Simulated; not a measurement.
# SO₂ with TeH₂: structure and interaction energy

How do SO₂ and TeH₂ sit together, how strongly do they interact, and which methods get it right?

Computed with an electronic-structure code, Gaussian basis. Level: PBE0-D4 structure, single points in def2-TZVPPD.

Levels: PBE-D4, revPBE-D4, BLYP-D4, r2SCAN-D4, B97M-V, PBE0-D4, B3LYP-D4, HSE06-D4, wB97X-V, wB97M-V, B2PLYP, Hartree-Fock, MP2, CCSD, CCSD(T). The reference is CCSD(T) extrapolated to the basis limit. For elements past Ar these valence bases correlate outer-core shells poorly, so that limit is rough.

Cores are frozen in the correlated methods. Filled d shells of the heavier atoms are correlated. Core potentials replace the inner electrons past krypton, and spin-orbit coupling is left out. B3LYP uses VWN-RPA correlation. B2PLYP carries no dispersion term here.

176 further runs of the same task are left out: 176 set aside as unsound or not needed. Runs told in other sessions of the task aren't counted.

**1. The starting structure**

The pair, from a GFN2-xTB docking trial: 6 atoms, charge 0, spin multiplicity 1.

Atoms are counted from 1 here; the program's logs count them from 0.

Bond lengths: O1–S2 1.457 Å, S2–O3 1.440 Å, Te4–H5 1.625 Å, Te4–H6 1.670 Å. Angles: O1–S2–O3 115.4°, H5–Te4–H6 86.3°.

As a file:

```mol
H2O2STe
  3D, bonds by distance, orders not assigned

  6  4  0  0  0  0  0  0  0  0999 V2000
   -1.0858    0.2010   -1.5351 O   0  0
    0.0917    1.0357   -1.3334 S   0  0
    1.3541    0.4017   -1.6108 O   0  0
   -0.6183   -0.0027    1.1804 Te  0  0
    0.2348   -1.2671    0.6211 H   0  0
    0.0236   -0.3687    2.6779 H   0  0
  1  2  8  0
  2  3  8  0
  4  5  8  0
  4  6  8  0
M  END
```

Atoms 1 to 3 are fragment A (SO₂), the rest fragment B (TeH₂).

**2. A first relaxation in a small basis**

Input file pre/in.yaml:

```yaml
crystal:
  periodic: [false, false, false]
  atoms:
    - {symbol: O, position_ang: [-1.085800, 0.201000, -1.535100]}
    - {symbol: S, position_ang: [0.091700, 1.035700, -1.333400]}
    - {symbol: O, position_ang: [1.354100, 0.401700, -1.610800]}
    - {symbol: Te, position_ang: [-0.618300, -0.002700, 1.180400]}
    - {symbol: H, position_ang: [0.234800, -1.267100, 0.621100]}
    - {symbol: H, position_ang: [0.023600, -0.368700, 2.677900]}
basis:
  gaussian: {orbitals: def2-SVP}
hamiltonian: {xc: pbe, dispersion: d4}
relax: {f_tol: 0.03, max_steps: 250}
```

On the command line:

```bash
> dft run in.yaml --threads 4 --pin off --events-out ev --progress --plain --max-ram 9574MiB
```

Standard output (excerpt; [...] marks lines left out):

```text
Functional definition: PBE
  name "PBE"
  cite "Perdew, Burke & Ernzerhof, Phys. Rev. Lett. 77, 3865 (1996) doi:10.1103/PhysRevLett.77.3865"
  parent pbe
[...]
927 factors; their error is unknown
[...]
mean field -22237.57837900 eV, -817.2159322564 hartree, gradient 6.8e-5 eV, S^2 0.000000; 0 other end points of the search recorded, 0 dependent functions left out
[...]
reference -22237.57840371 eV, -817.2159331644 hartree; 29, 29 occupied and 53, 53 virtual orbitals, 927 factors
relax step   1: F+E_penalty+E_count = -22237.74650047 eV  Δ(F+E_penalty+E_count) = +0.000e0 eV  max|allowed force component| = 2.874e0 eV/Å  Δτ_max = 0.0000 Å  (29 SCF iters, accepted)
[...]
reference -22238.04700134 eV, -817.2331538095 hartree; 29, 29 occupied and 53, 53 virtual orbitals, 927 factors
Total energy: -22238.19222656 eV, -817.2384907381 hartree
Atom 0 at    -1.030186     0.194573    -1.816017 Å, force     0.007156     0.011904     0.005096 eV/Å
Atom 1 at     0.130992     1.069706    -1.475783 Å, force    -0.003530    -0.021328    -0.008510 eV/Å
Atom 2 at     1.486372     0.591851    -1.854346 Å, force    -0.003910     0.007767     0.005477 eV/Å
Atom 3 at    -0.788862    -0.126560     1.525858 Å, force     0.028580    -0.019998     0.014175 eV/Å
Atom 4 at     0.003810    -1.384988     0.744982 Å, force    -0.011021     0.018781     0.011281 eV/Å
Atom 5 at     0.197974    -0.344680     2.875407 Å, force    -0.017275     0.002874    -0.027519 eV/Å
Dipole moment:    -0.067310     0.178727     0.475487 e Å
```

Run time: 7.5 s. Hardware: 4 threads of Intel Xeon Platinum 8488C, shared host.

Step by step: (the energy doesn't fall at every step)

```csv
step,energy from step 1 (eV),largest force component (eV/Å)
1,0.0000,2.8739
2,-0.3544,1.4713
3,-0.4053,0.6578
4,-0.3443,2.3615
5,-0.4114,1.1947
6,-0.4331,0.2479
7,-0.4422,0.1053
8,-0.4380,0.5550
9,-0.4443,0.0506
10,-0.4450,0.0103
11,-0.4454,0.0446
12,-0.4456,0.0302
13,-0.4457,0.0330
14,-0.4457,0.0286
```

Close pairs (by a distance rule), those that changed most:

```csv
bond,before (Å),after (Å),change (Å)
Te4–H5,1.625,1.680,+0.055
S2–O3,1.440,1.486,+0.047
O1–S2,1.457,1.493,+0.036
Te4–H6,1.670,1.686,+0.016
```

**3. Relaxation at PBE0-D4**

Input file relax/in.yaml:

```yaml
crystal:
  periodic: [false, false, false]
  atoms:
    - {symbol: O, position_ang: [-1.030186, 0.194573, -1.816017]}
    - {symbol: S, position_ang: [0.130992, 1.069706, -1.475783]}
    - {symbol: O, position_ang: [1.486372, 0.591851, -1.854346]}
    - {symbol: Te, position_ang: [-0.788862, -0.126560, 1.525858]}
    - {symbol: H, position_ang: [0.003810, -1.384988, 0.744982]}
    - {symbol: H, position_ang: [0.197974, -0.344680, 2.875407]}
basis:
  gaussian: {orbitals: def2-TZVP}
hamiltonian: {xc: pbe0, dispersion: d4}
relax: {f_tol: 0.005, max_steps: 200}
```

On the command line:

```bash
> dft run in.yaml --threads 4 --pin off --events-out ev --progress --plain --max-ram 9574MiB
```

Standard output:

```text
Functional definition: PBE0
  name "PBE0"
  cite "Adamo & Barone, J. Chem. Phys. 110, 6158 (1999) doi:10.1063/1.478522"
[... 2 set-up lines as earlier in the session ...]
  parameter a = 0.25
  parameter kappa = 0.804
  parameter beta = 0.06672455060314922
  exchange = (1 - a)*pbe_x(kappa = kappa, mu = beta*pi^2/3) + a*exact_x
  correlation = pbe_c(beta = beta)
1099 factors; their error is unknown
mean field evaluation 1: about -22240.4445 eV, gradient 6.9e1 eV
mean field evaluation 2: about -22210.4737 eV, gradient 1.4e2 eV
mean field evaluation 4: about -22248.4976 eV, gradient 4.9e0 eV
mean field evaluation 8: about -22248.5454 eV, gradient 1.6e-1 eV
mean field evaluation 16: about -22248.7365 eV, gradient 5.7e-4 eV
mean field -22248.73647007 eV, -817.6259845397 hartree, gradient 3.1e-5 eV, S^2 0.000000; 0 other end points of the search recorded, 0 dependent functions left out
the calculation of the forces begins
reference -22248.73649847 eV, -817.6259855836 hartree; 29, 29 occupied and 132, 132 virtual orbitals, 1099 factors
relax step   1: F+E_penalty+E_count = -22248.86134030 eV  Δ(F+E_penalty+E_count) = +0.000e0 eV  max|allowed force component| = 2.780e0 eV/Å  Δτ_max = 0.0000 Å  (31 SCF iters, accepted)
these checks for a lower state are left out or cut short: starts, cluster_reference, orbital_swaps, neighbouring_geometries, increment
1099 factors; their error is unknown
mean field -22248.69976785 eV, -817.6246357580 hartree, gradient 1.1e-5 eV, S^2 0.000000; 0 other end points of the search recorded, 0 dependent functions left out
the calculation of the forces begins
reference -22248.69979637 eV, -817.6246368062 hartree; 29, 29 occupied and 132, 132 virtual orbitals, 1099 factors
relax step   2: F+E_penalty+E_count = -22248.82708263 eV  Δ(F+E_penalty+E_count) = +3.426e-2 eV  max|allowed force component| = 2.648e0 eV/Å  Δτ_max = 0.1919 Å  (40 SCF iters, rejected (line search))
these checks for a lower state are left out or cut short: starts, cluster_reference, orbital_swaps, neighbouring_geometries, increment
1099 factors; their error is unknown
mean field evaluation 32: about -22248.8906 eV, gradient 6.8e-4 eV
mean field -22248.89060605 eV, -817.6316489328 hartree, gradient 2.0e-5 eV, S^2 0.000000; 0 other end points of the search recorded, 0 dependent functions left out
the calculation of the forces begins
reference -22248.89063462 eV, -817.6316499827 hartree; 29, 29 occupied and 132, 132 virtual orbitals, 1099 factors
relax step   3: F+E_penalty+E_count = -22249.01721181 eV  Δ(F+E_penalty+E_count) = -1.559e-1 eV  max|allowed force component| = 1.270e0 eV/Å  Δτ_max = 0.0956 Å  (35 SCF iters, accepted)
[... from here on, the SCF cycles and remarks between the steps are left out ...]
relax step   4: F+E_penalty+E_count = -22249.04833014 eV  Δ(F+E_penalty+E_count) = -3.112e-2 eV  max|allowed force component| = 4.507e-1 eV/Å  Δτ_max = 0.1000 Å  (35 SCF iters, accepted)
relax step   5: F+E_penalty+E_count = -22249.05607881 eV  Δ(F+E_penalty+E_count) = -7.749e-3 eV  max|allowed force component| = 1.574e-1 eV/Å  Δτ_max = 0.1434 Å  (34 SCF iters, accepted)
relax step   6: F+E_penalty+E_count = -22249.06425850 eV  Δ(F+E_penalty+E_count) = -8.180e-3 eV  max|allowed force component| = 4.337e-1 eV/Å  Δτ_max = 0.1252 Å  (34 SCF iters, accepted)
relax step   7: F+E_penalty+E_count = -22249.05616378 eV  Δ(F+E_penalty+E_count) = +8.095e-3 eV  max|allowed force component| = 8.065e-1 eV/Å  Δτ_max = 0.0707 Å  (42 SCF iters, rejected (line search))
relax step   8: F+E_penalty+E_count = -22249.06779254 eV  Δ(F+E_penalty+E_count) = -3.534e-3 eV  max|allowed force component| = 3.128e-1 eV/Å  Δτ_max = 0.0343 Å  (34 SCF iters, accepted)
relax step   9: F+E_penalty+E_count = -22249.06929527 eV  Δ(F+E_penalty+E_count) = -1.503e-3 eV  max|allowed force component| = 2.857e-1 eV/Å  Δτ_max = 0.0367 Å  (34 SCF iters, accepted)
relax step  10: F+E_penalty+E_count = -22249.07421730 eV  Δ(F+E_penalty+E_count) = -4.922e-3 eV  max|allowed force component| = 5.909e-2 eV/Å  Δτ_max = 0.1279 Å  (33 SCF iters, accepted)
relax step  11: F+E_penalty+E_count = -22249.07481050 eV  Δ(F+E_penalty+E_count) = -5.932e-4 eV  max|allowed force component| = 6.748e-2 eV/Å  Δτ_max = 0.0243 Å  (33 SCF iters, accepted)
relax step  12: F+E_penalty+E_count = -22249.06893807 eV  Δ(F+E_penalty+E_count) = +5.872e-3 eV  max|allowed force component| = 4.087e-1 eV/Å  Δτ_max = 0.1952 Å  (39 SCF iters, rejected (line search))
relax step  13: F+E_penalty+E_count = -22249.07655696 eV  Δ(F+E_penalty+E_count) = -1.746e-3 eV  max|allowed force component| = 1.594e-1 eV/Å  Δτ_max = 0.0960 Å  (35 SCF iters, accepted)
relax step  14: F+E_penalty+E_count = -22249.07582367 eV  Δ(F+E_penalty+E_count) = +7.333e-4 eV  max|allowed force component| = 2.386e-1 eV/Å  Δτ_max = 0.0533 Å  (35 SCF iters, rejected (line search))
relax step  15: F+E_penalty+E_count = -22249.07765284 eV  Δ(F+E_penalty+E_count) = -1.096e-3 eV  max|allowed force component| = 7.794e-2 eV/Å  Δτ_max = 0.0262 Å  (35 SCF iters, accepted)
relax step  16: F+E_penalty+E_count = -22249.07846822 eV  Δ(F+E_penalty+E_count) = -8.154e-4 eV  max|allowed force component| = 6.695e-2 eV/Å  Δτ_max = 0.0491 Å  (34 SCF iters, accepted)
relax step  17: F+E_penalty+E_count = -22249.07875546 eV  Δ(F+E_penalty+E_count) = -2.872e-4 eV  max|allowed force component| = 4.465e-2 eV/Å  Δτ_max = 0.0214 Å  (34 SCF iters, accepted)
relax step  18: F+E_penalty+E_count = -22249.07907448 eV  Δ(F+E_penalty+E_count) = -3.190e-4 eV  max|allowed force component| = 6.735e-2 eV/Å  Δτ_max = 0.0715 Å  (34 SCF iters, accepted)
relax step  19: F+E_penalty+E_count = -22249.07924325 eV  Δ(F+E_penalty+E_count) = -1.688e-4 eV  max|allowed force component| = 3.117e-2 eV/Å  Δτ_max = 0.0047 Å  (36 SCF iters, accepted)
relax step  20: F+E_penalty+E_count = -22249.07937728 eV  Δ(F+E_penalty+E_count) = -1.340e-4 eV  max|allowed force component| = 4.209e-2 eV/Å  Δτ_max = 0.0212 Å  (34 SCF iters, accepted)
relax step  21: F+E_penalty+E_count = -22249.07947730 eV  Δ(F+E_penalty+E_count) = -1.000e-4 eV  max|allowed force component| = 2.741e-2 eV/Å  Δτ_max = 0.0194 Å  (33 SCF iters, accepted)
relax step  22: F+E_penalty+E_count = -22249.07954854 eV  Δ(F+E_penalty+E_count) = -7.123e-5 eV  max|allowed force component| = 5.559e-2 eV/Å  Δτ_max = 0.0265 Å  (34 SCF iters, accepted)
relax step  23: F+E_penalty+E_count = -22249.07961804 eV  Δ(F+E_penalty+E_count) = -6.951e-5 eV  max|allowed force component| = 4.005e-2 eV/Å  Δτ_max = 0.0175 Å  (34 SCF iters, accepted)
relax step  24: F+E_penalty+E_count = -22249.07970041 eV  Δ(F+E_penalty+E_count) = -8.236e-5 eV  max|allowed force component| = 1.910e-2 eV/Å  Δτ_max = 0.0097 Å  (34 SCF iters, accepted)
relax step  25: F+E_penalty+E_count = -22249.07975176 eV  Δ(F+E_penalty+E_count) = -5.135e-5 eV  max|allowed force component| = 1.697e-2 eV/Å  Δτ_max = 0.0092 Å  (34 SCF iters, accepted)
relax step  26: F+E_penalty+E_count = -22249.07982313 eV  Δ(F+E_penalty+E_count) = -7.137e-5 eV  max|allowed force component| = 2.371e-2 eV/Å  Δτ_max = 0.0180 Å  (34 SCF iters, accepted)
relax step  27: F+E_penalty+E_count = -22249.07986845 eV  Δ(F+E_penalty+E_count) = -4.532e-5 eV  max|allowed force component| = 3.368e-2 eV/Å  Δτ_max = 0.0097 Å  (34 SCF iters, accepted)
relax step  28: F+E_penalty+E_count = -22249.07991005 eV  Δ(F+E_penalty+E_count) = -4.159e-5 eV  max|allowed force component| = 5.066e-2 eV/Å  Δτ_max = 0.0209 Å  (35 SCF iters, accepted)
relax step  29: F+E_penalty+E_count = -22249.07997440 eV  Δ(F+E_penalty+E_count) = -6.436e-5 eV  max|allowed force component| = 4.710e-2 eV/Å  Δτ_max = 0.0098 Å  (34 SCF iters, accepted)
relax step  30: F+E_penalty+E_count = -22249.07994674 eV  Δ(F+E_penalty+E_count) = +2.766e-5 eV  max|allowed force component| = 3.931e-2 eV/Å  Δτ_max = 0.0181 Å  (35 SCF iters, rejected (line search))
relax step  31: F+E_penalty+E_count = -22249.08002246 eV  Δ(F+E_penalty+E_count) = -4.805e-5 eV  max|allowed force component| = 2.615e-2 eV/Å  Δτ_max = 0.0090 Å  (35 SCF iters, accepted)
relax step  32: F+E_penalty+E_count = -22249.08003976 eV  Δ(F+E_penalty+E_count) = -1.730e-5 eV  max|allowed force component| = 2.742e-2 eV/Å  Δτ_max = 0.0100 Å  (34 SCF iters, accepted)
relax step  33: F+E_penalty+E_count = -22249.08005168 eV  Δ(F+E_penalty+E_count) = -1.192e-5 eV  max|allowed force component| = 2.706e-2 eV/Å  Δτ_max = 0.0081 Å  (35 SCF iters, accepted)
relax step  34: F+E_penalty+E_count = -22249.08006866 eV  Δ(F+E_penalty+E_count) = -1.698e-5 eV  max|allowed force component| = 2.466e-2 eV/Å  Δτ_max = 0.0112 Å  (34 SCF iters, accepted)
relax step  35: F+E_penalty+E_count = -22249.08008471 eV  Δ(F+E_penalty+E_count) = -1.605e-5 eV  max|allowed force component| = 1.780e-2 eV/Å  Δτ_max = 0.0076 Å  (34 SCF iters, accepted)
relax step  36: F+E_penalty+E_count = -22249.08010292 eV  Δ(F+E_penalty+E_count) = -1.821e-5 eV  max|allowed force component| = 1.511e-2 eV/Å  Δτ_max = 0.0065 Å  (35 SCF iters, accepted)
relax step  37: F+E_penalty+E_count = -22249.08010823 eV  Δ(F+E_penalty+E_count) = -5.311e-6 eV  max|allowed force component| = 1.388e-2 eV/Å  Δτ_max = 0.0078 Å  (34 SCF iters, accepted)
relax step  38: F+E_penalty+E_count = -22249.08001903 eV  Δ(F+E_penalty+E_count) = +8.920e-5 eV  max|allowed force component| = 3.253e-2 eV/Å  Δτ_max = 0.0240 Å  (34 SCF iters, rejected (line search))
relax step  39: F+E_penalty+E_count = -22249.08012747 eV  Δ(F+E_penalty+E_count) = -1.924e-5 eV  max|allowed force component| = 9.842e-3 eV/Å  Δτ_max = 0.0056 Å  (35 SCF iters, accepted)
relax step  40: F+E_penalty+E_count = -22249.08012960 eV  Δ(F+E_penalty+E_count) = -2.127e-6 eV  max|allowed force component| = 7.883e-3 eV/Å  Δτ_max = 0.0007 Å  (35 SCF iters, accepted)
relax step  41: F+E_penalty+E_count = -22249.08013048 eV  Δ(F+E_penalty+E_count) = -8.770e-7 eV  max|allowed force component| = 6.556e-3 eV/Å  Δτ_max = 0.0011 Å  (35 SCF iters, accepted)
these checks for a lower state are left out or cut short: starts, cluster_reference, orbital_swaps, neighbouring_geometries, increment
1099 factors; their error is unknown
mean field -22248.95590596 eV, -817.6340486599 hartree, gradient 1.4e-5 eV, S^2 0.000000; 0 other end points of the search recorded, 0 dependent functions left out
the calculation of the forces begins
reference -22248.95593421 eV, -817.6340496981 hartree; 29, 29 occupied and 132, 132 virtual orbitals, 1099 factors
relax step  42: F+E_penalty+E_count = -22249.08013208 eV  Δ(F+E_penalty+E_count) = -1.598e-6 eV  max|allowed force component| = 5.742e-4 eV/Å  Δτ_max = 0.0015 Å  (36 SCF iters, accepted)
1099 factors; their error is unknown
mean field evaluation 320: about -22248.6328 eV, gradient 7.5e0 eV
mean field -22248.95590596 eV, -817.6340486599 hartree, gradient 1.4e-5 eV, S^2 0.000000; 1 other end points of the search recorded, 0 dependent functions left out
the calculation of the forces begins
reference -22248.95593421 eV, -817.6340496981 hartree; 29, 29 occupied and 132, 132 virtual orbitals, 1099 factors
Total energy: -22249.08016033 eV, -817.6386149238 hartree
Atom 0 at    -0.832843     0.186846    -2.133037 Å, force     0.000322     0.000022    -0.000065 eV/Å
Atom 1 at     0.012695     1.039514    -1.346506 Å, force     0.000233    -0.000061     0.000020 eV/Å
Atom 2 at     1.408287     0.713264    -1.266792 Å, force    -0.000574     0.000060    -0.000001 eV/Å
Atom 3 at    -0.873663    -0.282956     1.697592 Å, force     0.000042     0.000036     0.000117 eV/Å
Atom 4 at    -0.394391    -1.608635     0.829849 Å, force    -0.000089    -0.000025     0.000032 eV/Å
Atom 5 at     0.680016    -0.048130     2.218996 Å, force     0.000066    -0.000032    -0.000101 eV/Å
Dipole moment:    -0.160561     0.151576     0.442967 e Å
```

Wall time 59 s (4 threads of Intel Xeon Platinum 8488C, shared host).

Relaxation path: (not every step is listed) (the energy doesn't fall at every step)

```csv
step,energy from step 1 (eV),largest force component (eV/Å)
1,0.0000,2.7800
2,0.0343,2.6479
3,-0.1559,1.2700
4,-0.1870,0.4507
5,-0.1947,0.1574
6,-0.2029,0.4337
7,-0.1948,0.8065
8,-0.2065,0.3128
9,-0.2080,0.2857
11,-0.2135,0.0675
13,-0.2152,0.1594
15,-0.2163,0.0779
17,-0.2174,0.0446
19,-0.2179,0.0312
21,-0.2181,0.0274
23,-0.2183,0.0401
25,-0.2184,0.0170
27,-0.2185,0.0337
29,-0.2186,0.0471
31,-0.2187,0.0261
33,-0.2187,0.0271
35,-0.2187,0.0178
37,-0.2188,0.0139
38,-0.2187,0.0325
39,-0.2188,0.0098
40,-0.2188,0.0079
41,-0.2188,0.0066
42,-0.2188,0.0006
```

Distances of close pairs at the start and the end, largest changes first:

```csv
bond,before (Å),after (Å),change (Å)
O1–S2,1.493,1.435,-0.058
S2–O3,1.486,1.435,-0.051
Te4–H6,1.686,1.656,-0.030
Te4–H5,1.680,1.655,-0.024
```

The shortest distance between the fragments is S2–Te4, 3.44 Å.

Counterpoise needs three runs a level at this geometry: the pair (ab), and each fragment in the basis of the whole pair, with ghost atoms in place of the other (a, b).

**4. PBE-D4/def2-TZVPPD**

Input file ab/in.yaml:

```yaml
crystal:
  periodic: [false, false, false]
  atoms:
    - {symbol: O, position_ang: [-0.832843, 0.186846, -2.133037]}
    - {symbol: S, position_ang: [0.012695, 1.039514, -1.346506]}
    - {symbol: O, position_ang: [1.408287, 0.713264, -1.266792]}
    - {symbol: Te, position_ang: [-0.873663, -0.282956, 1.697592]}
    - {symbol: H, position_ang: [-0.394391, -1.608635, 0.829849]}
    - {symbol: H, position_ang: [0.680016, -0.048130, 2.218996]}
basis:
  gaussian: {orbitals: "def2-TZVPPD.json"}
hamiltonian: {xc: pbe, dispersion: d4}
```

Input file a/in.yaml:

```yaml
crystal:
  periodic: [false, false, false]
  atoms:
    - {symbol: O, position_ang: [-0.832843, 0.186846, -2.133037]}
    - {symbol: S, position_ang: [0.012695, 1.039514, -1.346506]}
    - {symbol: O, position_ang: [1.408287, 0.713264, -1.266792]}
basis:
  gaussian:
    orbitals: "def2-TZVPPD.json"
    ghost_atoms:
      - {symbol: Te, position_ang: [-0.873663, -0.282956, 1.697592]}
      - {symbol: H, position_ang: [-0.394391, -1.608635, 0.829849]}
      - {symbol: H, position_ang: [0.680016, -0.048130, 2.218996]}
hamiltonian: {xc: pbe, dispersion: d4}
```

Input file b/in.yaml:

```yaml
crystal:
  periodic: [false, false, false]
  atoms:
    - {symbol: Te, position_ang: [-0.873663, -0.282956, 1.697592]}
    - {symbol: H, position_ang: [-0.394391, -1.608635, 0.829849]}
    - {symbol: H, position_ang: [0.680016, -0.048130, 2.218996]}
basis:
  gaussian:
    orbitals: "def2-TZVPPD.json"
    ghost_atoms:
      - {symbol: O, position_ang: [-0.832843, 0.186846, -2.133037]}
      - {symbol: S, position_ang: [0.012695, 1.039514, -1.346506]}
      - {symbol: O, position_ang: [1.408287, 0.713264, -1.266792]}
hamiltonian: {xc: pbe, dispersion: d4}
```

The basis file named in the input lies beside it (Basis Set Exchange, JSON).

The same command starts each run, in its folder.

On the command line:

```bash
> dft run in.yaml --threads 4 --pin off --events-out ev --progress --plain --max-ram 9574MiB
```

ab printed (excerpt; [...] marks lines left out):

```text
[... 4 set-up lines as earlier in the session ...]
[...]
1253 factors; their error is unknown
[...]
mean field -22248.28291359 eV, -817.6093166468 hartree, gradient 4.7e-5 eV, S^2 0.000000; 0 other end points of the search recorded, 0 dependent functions left out
reference -22248.28297177 eV, -817.6093187846 hartree; 29, 29 occupied and 195, 195 virtual orbitals, 1253 factors
Total energy: -22248.42635661 eV, -817.6145880804 hartree
```

Output in a (excerpt; [...] marks lines left out):

```text
[... 4 set-up lines as earlier in the session ...]
[...]
1120 factors; their error is unknown
[...]
mean field -14922.85681981 eV, -548.4048730524 hartree, gradient 8.2e-5 eV, S^2 0.000000; 0 other end points of the search recorded, 0 dependent functions left out
reference -14922.85686753 eV, -548.4048748060 hartree; 16, 16 occupied and 208, 208 virtual orbitals, 1120 factors
Total energy: -14922.90061260 eV, -548.4064824079 hartree
```

Log of b (excerpt; [...] marks lines left out):

```text
[... 4 set-up lines as earlier in the session ...]
[...]
1246 factors; their error is unknown
[...]
mean field -7325.28641602 eV, -269.1993105312 hartree, gradient 4.2e-5 eV, S^2 0.000000; 0 other end points of the search recorded, 0 dependent functions left out
reference -7325.28646857 eV, -269.1993124625 hartree; 13, 13 occupied and 211, 211 virtual orbitals, 1246 factors
Total energy: -7325.31040756 eV, -269.2001922042 hartree
```

Times: 1.7 s (ab), 0.95 s (a), 0.95 s (b) on 4 threads of Intel Xeon Platinum 8488C, shared host.

E(ab) − E(a) − E(b) = -4.97 kcal/mol.

(Continued in part 2 of 4.)
